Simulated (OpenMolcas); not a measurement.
**AsF3 (SMILES F[As](F)F): a chain of runs**

We compute a single-point energy (HF/ANO-S-VDZ), then the excited states (CIS(36,37)/ANO-S-VDZ) of AsF3. 

The results are computed with OpenMolcas 26.06.

**The experiment to reproduce.**

From NIST CCCBDB, for the gas: dipole moment 2.59 D.

The results are compared with them further down.

**1. The structure to begin with**

The species is AsF3 (4 atoms), meant as a singlet with charge 0. SMILES: `F[As](F)F`. Geometry: relaxed at PBE0-D4/def2-TZVP.

Bond lengths: F1–As2 1.715 Å, As2–F3 1.715 Å, As2–F4 1.715 Å. Angles: F1–As2–F3 95.9°, F1–As2–F4 95.9°, F3–As2–F4 95.9°.

**2. The energy at HF/ANO-S-VDZ (RICD fitting) (run 1)**

The input, geom.xyz:

```xyz
4

F     -0.445870     0.395590     1.362650
As    -0.461950    -0.457240    -0.125630
F      1.203970    -0.865930    -0.112740
F     -0.296160     0.927580    -1.124280
```

The input, step1.input:

```
&gateway
coord
geom.xyz
basis
ANO-S-VDZ
group
NoSym
ricd
&seward
&scf
prorbitals
1 2
```

Launch:

```console
$ export MOLCAS_MEM=1860
$ pymolcas step1.input > step1.log
```

The program printed:

```text
--- Start Module: gateway ---
[...]
--- Stop Module: gateway /rc=_RC_ALL_IS_WELL_ ---
[...]
--- Start Module: seward ---
[...]
      Basis functions           49
--- Stop Module: seward /rc=_RC_ALL_IS_WELL_ ---
--- Start Module: scf ---
[...]
       Convergence after  10 Iterations
[...]
::    Total SCF energy                              -2532.5394514754
[...]
      Total spin, S                                     0.0000000000
[...]
      Total electronic charge=   60.000000
      Total            charge=   -0.000000
[...]
      Dipole Moment (debye):
      Origin of the operator (angstrom)=   -0.1958   -0.1938   -0.0533
                   X= -2.8548E+00               Y= -2.8258E+00               Z= -7.7645E-01           Total=  4.0912E+00
      Quadrupole Moment (debye*angstrom):
[...]
--- Stop Module: scf /rc=_RC_ALL_IS_WELL_ ---
[...]
```

Run time: 3.3 s. Hardware: 1 thread of Arm Neoverse V1, shared host; peak memory 0.14 GiB.

**3. The vertical excitations at CIS(36,37)/ANO-S-VDZ (RICD fitting) (run 2)**

geom.xyz is that of step 2.

The input, step2.inp:

```
&gateway
coord=geom.xyz
basis=ANO-S-VDZ
group=NoSym
ricd
&seward
&rasscf
fileorb=$CurrDir/step1.ScfOrb
spin=1
nactel=36 1 1
inactive=12
ras1=18
ras2=0
ras3=19
ciroot=5 5 1
orblisting=Nothing
cionly
```

Launch:

```console
$ export MOLCAS_MEM=1860
$ pymolcas step2.inp > step2.log
```

The program printed, shortened:

```text
[...]
      Basis functions           49
[...]
      Number of active orbitals                 37
[...]
      Spin quantum number                      0.0
[...]
      Active orbitals                           37
[...]
      Number of CSFs                           343
[...]
      Number of root(s) required                 5
[...]
      printout of CI-coefficients larger than  0.05 for root  1
      energy=   -2532.539453
      conf/sym  1111111111111111111111111111111111111     Coeff  Weight
             1  2222222222222222220000000000000000000   1.00000 1.00000
[...]
      Natural orbitals and occupation numbers for root  1
      sym 1:   2.000000   2.000000   2.000000   2.000000   2.000000   2.000000   2.000000   2.000000   2.000000   2.000000
               2.000000   2.000000   2.000000   2.000000   2.000000   2.000000   2.000000   2.000000  -0.000000  -0.000000
              -0.000000  -0.000000  -0.000000  -0.000000  -0.000000  -0.000000  -0.000000  -0.000000  -0.000000  -0.000000
              -0.000000  -0.000000  -0.000000  -0.000000  -0.000000  -0.000000   0.000000
      Natural orbitals and occupation numbers for root  2
      sym 1:   1.999995   1.999998   2.000000   1.999988   2.000000   1.999955   1.999990   1.999976   1.999871   1.999747
               1.999153   1.999486   1.999566   1.998149   1.982055   1.999443   1.967464   1.055163   0.944837   0.017945
               0.032536   0.001851   0.000253   0.000024   0.000557   0.000847   0.000434  -0.000000   0.000000   0.000002
               0.000012   0.000514   0.000129   0.000010   0.000045   0.000005   0.000000
      Natural orbitals and occupation numbers for root  3
      sym 1:   1.999990   2.000000   1.999989   2.000000   2.000000   1.999982   1.999969   2.000000   1.999634   1.999616
               1.999929   1.999845   1.989455   1.999222   1.998857   1.960003   1.998169   1.055340   0.010545   0.944660
               0.039997   0.000018   0.001831   0.000031   0.001143   0.000778   0.000384   0.000011   0.000010   0.000000
              -0.000000   0.000366   0.000000   0.000155   0.000000   0.000071   0.000000
[...]
::    RASSCF root number  1 Total energy:  -2532.53945290
::    RASSCF root number  2 Total energy:  -2532.20246183
::    RASSCF root number  3 Total energy:  -2532.20245709
::    RASSCF root number  4 Total energy:  -2532.15828519
::    RASSCF root number  5 Total energy:  -2532.12010027
[...]
```

It took 18 s on 1 thread of Arm Neoverse V1, shared host; peak memory 0.2 GiB.

The roots found:

| excited state | energy (eV) |
| --- | --- |
| 1 | 9.170 |
| 2 | 9.170 |
| 3 | 10.372 |
| 4 | 11.411 |

**4. Outcome**

```
                                                                      quantity           value
                                             run 1, HF/ANO-S-VDZ: total energy  -2532.53945 Eh
                                            run 1, HF/ANO-S-VDZ: dipole moment          4.09 D
                                              run 1, HF/ANO-S-VDZ: HOMO energy       -14.31 eV
                                              run 1, HF/ANO-S-VDZ: LUMO energy         1.32 eV
                                            run 1, HF/ANO-S-VDZ: HOMO–LUMO gap        15.63 eV
                run 2, CIS(36,37)/ANO-S-VDZ: ground-state or mean-field energy  -2532.53945 Eh
                       run 2, CIS(36,37)/ANO-S-VDZ: dipole moment (CI density)          4.09 D
run 2, CIS(36,37)/ANO-S-VDZ: lowest excitation energy within this active space         9.17 eV
```

What this shows: Mulliken charges (run 1, HF/ANO-S-VDZ) run from -0.57 on F1 to +1.71 on As2. The basis has no diffuse functions, so Rydberg states are missing or pushed up, and the true lowest state may lie lower. Mulliken charges (run 2, CIS(36,37)/ANO-S-VDZ) run from -0.57 on F1 to +1.71 on As2; they depend strongly on the basis. At CIS(36,37)/ANO-S-VDZ: The measured dipole moment is 2.59 D (NIST CCCBDB); the computed value is 1.50 D (58 %) too high.
